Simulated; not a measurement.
# SiIr3Ru: a trial structure relaxed, part 2 of 2

Aim: relax a trial structure of SiIr3Ru and see where it ends.

DFT PBE, scalar-relativistic, plane waves, PAW. The steps go on from the part before.

### Step 4. Spin check on a coarse mesh

Contents of input.yaml:

```yaml
crystal:
  lattice:
    - [4.6766384481, 0.0, 0.0]
    - [0.0, 4.6766384481, 0.0]
    - [0.0, 0.0, 4.6766384481]
  atoms:
    - { symbol: Si, position: [0.0, 0.0, 0.0] }
    - { symbol: Ru, position: [0.5, 0.5, 0.5], spin: 1.0 }
    - { symbol: Ir, position: [0.0, 0.5, 0.5], spin: 1.0 }
    - { symbol: Ir, position: [0.5, 0.5, 0.0], spin: 1.0 }
    - { symbol: Ir, position: [0.5, 0.0, 0.5], spin: 1.0 }
basis:
  ecutwfc: 420
kpoints:
  mp_grid: { grid: [4, 4, 4] }
hamiltonian:
  xc: pbe
scf:
  occupations: { method: gaussian, width: 0.1 }
  lower_state_search: "off"
output:
  forces: true
  stress: true
  eigenvalues: true
  populations: true
magnetization:
  spin_polarized: true
```

On the command line:

```
$ dft run input.yaml --threads 1 --pin off --max-ram 2560MiB --backend cpu --events-out ev --progress --plain --runs-dir out
```

The program printed, shortened:

```text
[...]
SCF converged after 19 iterations
Magnetization: 0.0001 μB (35.5000 up, 35.5000 down)
Absolute magnetization: 0.0001 μB (∫|ρ↑−ρ↓|, with the PAW one-centre terms)
Spin contamination: 0.0000 ħ² per cell (⟨S²⟩ above its minimum at these occupations)
Per-site moments (μB) at R_I (Å): [(7.967222134936833e-6, 1.3640891384213125), (1.7177773451354946e-5, 0.9645566799206251), (1.1917170978819798e-5, 0.9645566799206251), (1.1917170978891403e-5, 0.9645566799206251), (1.1917170978662014e-5, 0.9645566799206251)]
Free energy (F): -42310.963496 eV
[...]
E sigma→0 (E₀):  -42310.934985 eV
Entropy (-TS):   -0.057023 eV (-11.405 meV/atom)
Fermi energy:    13.738743 eV
[...]
--- Forces (eV/Å), atoms counted from 1 ---
  atom   1  Si    -0.00000000    -0.00000000    -0.00000000
  atom   2  Ru     0.00000000     0.00000000     0.00000000
  atom   3  Ir     0.00000000    -0.00000000     0.00000000
  atom   4  Ir     0.00000000     0.00000000     0.00000000
  atom   5  Ir     0.00000000    -0.00000000    -0.00000000
[...]
--- Stress (GPa, compression-positive) ---
        0.010422      -0.000000       0.000000
        0.000000       0.010422       0.000000
        0.000000       0.000000       0.010422
  P = ⅓ Tr σ = 0.0104 GPa (0.104 kbar)
--- Band table (eV; the first three rows and the last of 20) ---
[...]
--- Löwdin populations: 5 sites ---
  site symbol       q [e]    m [muB]
     0     Si      4.1655     0.0000
     1     Ru     16.0794     0.0000
     2     Ir     16.7714     0.0000
     3     Ir     16.7714     0.0000
     4     Ir     16.7714     0.0000
  spilling = 0.006210 (of n_electrons = 71.000000)
```

Wall time 12 s (1 thread of Arm Neoverse V2, shared host); peak memory 0.4 GiB.

By site:

```
atom  Löwdin electrons
 Si1              4.17
 Ru2             16.08
 Ir3             16.77
 Ir4             16.77
 Ir5             16.77
```

The Löwdin counts miss 0.44 of the 71 electrons, which the atomic orbitals do not span, so they are no charges.

The same cell is solved with trial moments on Ir and Ru. The largest site moment that stays is 0.00 μB and the cell's total 0.00 μB. The workflow keeps spin only above 0.25 μB on a site, so the next run goes without spin.

### Step 5. Full relaxation

The end of the coarse run is made exact in the group found at a tolerance of 0.06 Å and reduced to its primitive cell.

Contents of input.yaml:

```yaml
crystal:
  lattice:
    - [4.6766384481, 0.0, 0.0]
    - [0.0, 4.6766384481, 0.0]
    - [0.0, 0.0, 4.6766384481]
  atoms:
    - { symbol: Si, position: [0.0, 0.0, 0.0] }
    - { symbol: Ru, position: [0.5, 0.5, 0.5] }
    - { symbol: Ir, position: [0.0, 0.5, 0.5] }
    - { symbol: Ir, position: [0.5, 0.5, 0.0] }
    - { symbol: Ir, position: [0.5, 0.0, 0.5] }
basis:
  ecutwfc: 420
kpoints:
  mp_grid: { grid: [8, 8, 8] }
hamiltonian:
  xc: pbe
scf:
  occupations: { method: gaussian, width: 0.1 }
output:
  forces: true
  stress: true
  eigenvalues: true
relax:
  adjacent_minimum: "off"
  f_tol: 0.01
  max_steps: 80
  cell: { stress_tol: 0.05 }
```

On the command line:

```
$ dft run input.yaml --threads 1 --pin off --max-ram 2560MiB --backend cpu --events-out ev --progress --plain --runs-dir out
```

The program printed, shortened:

```text
Warning: RAYON_NUM_THREADS=1 ignored (pool sized by the plan → 1); use --threads N
[...]
[... 5 set-up lines as earlier in the session ...]
[...]
Crystal: 5 atoms, lattice volume = 102.283 Å³
Basis set: ecut = 420 eV, 2007 PW (Γ), exchange–correlation on 64×64×64 points (8 copies of the dense FFT grid, shifted against one another)
Bands: 43, of which v1, the nominal top of the filled ones, is band 36 counted from 1 (35 counted from 0)
[... 1 set-up line as earlier in the session ...]
Space group: Pm-3m (ITA 221), of the structure as read, at distance tolerance 4.7e-5 Å
k-points: 35 of 512
[...]
  P = ⅓ Tr σ = -0.0005 GPa (-0.005 kbar)
--- Band table (eV; the first three rows and the last of 35) ---
[...]
--- Relaxed structure (3 steps of the walk, 3 accepted, 1 SCFs on fresh bases) ---
  F+E_penalty+E_count = -42310.91090985 eV   max|allowed force component| = 1.283e-28 eV/Å   (the final SCF, on the basis selected at the relaxed cell)
  cell:  # Å, volume = 102.4154 Å³
    - [4.678662690753491, 8.425943506694158e-35, 8.024708101613482e-36]
    - [8.425943506694158e-35, 4.678662690753491, 4.012354050806741e-36]
    - [8.024708101613482e-36, 4.012354050806741e-36, 4.678662690753491]
  atoms:
    - { symbol: Si, position: [1.5872201958826256e-36, -6.97089951149831e-38, -7.373066786633306e-38] }
    - { symbol: Ru, position: [0.49999999999999994, 0.49999999999999994, 0.49999999999999994] }
    - { symbol: Ir, position: [-7.721611766041111e-37, 0.49999999999999994, 0.49999999999999994] }
    - { symbol: Ir, position: [0.49999999999999994, 0.49999999999999994, 6.032509188950113e-38] }
    - { symbol: Ir, position: [0.49999999999999994, -9.383903114366899e-39, 0.49999999999999994] }
```

It took 34 s on 1 thread of Arm Neoverse V2, shared host; peak memory 0.43 GiB.

Step by step:

```
step  E - E(step 1) (eV/cell)  largest force component (eV/Å)  pressure (GPa)  volume (Å³)
   1                   0.0000                          0.0000            0.18       102.28
   2                   0.0000                          0.0000           -0.09       102.48
   3                   0.0000                          0.0000            0.00       102.42
   4                  -0.0001                          0.0000            0.00       102.42
```

Step 1 is the start. Step 4 repeats the geometry before it on a plane-wave basis chosen anew for that cell, so its energy need not be comparable with the rows above.

|  | before | after | change |
| --- | --- | --- | --- |
| a (Å) | 4.677 | 4.679 | 0.0 % |
| b (Å) | 4.677 | 4.679 | 0.0 % |
| c (Å) | 4.677 | 4.679 | 0.0 % |
| volume (Å³/atom) | 20.46 | 20.48 | +0.1 % |
| shortest distance (Å) | 2.338 | 2.339 | 0.0 % |
| space group (0.01 Å) | Pm-3m | Pm-3m | same |

Forces and stress were held to the start's 48 operations: a distortion of lower symmetry was not tested.

### Step 6. Summary of results

The summary covers parts 1 to 2. Changes of volume or cell count from the first structure of part 1.

| quantity | value |
| --- | --- |
| symmetry at the end (tolerance 0.05 Å) | space group Pm-3m (No. 221) |
| conventional cell | a = 4.679 Å, b = 4.679 Å, c = 4.679 Å, α = 90.00°, β = 90.00°, γ = 90.00° |
| volume | 20.48 Å³/atom |
| energy over the elements | +1.91 eV/atom |
| gap on the mesh | none (metal) |

In words: The space group Pm-3m (No. 221) is kept, and the volume per atom grows by 45.6 % from the first guess. The formation energy is positive, so the separate elements lie lower. No finished test with a distortion of lower symmetry is shown, so the end may be a saddle point. The runs treat Ir without spin-orbit coupling. Other magnetic orders were not searched.
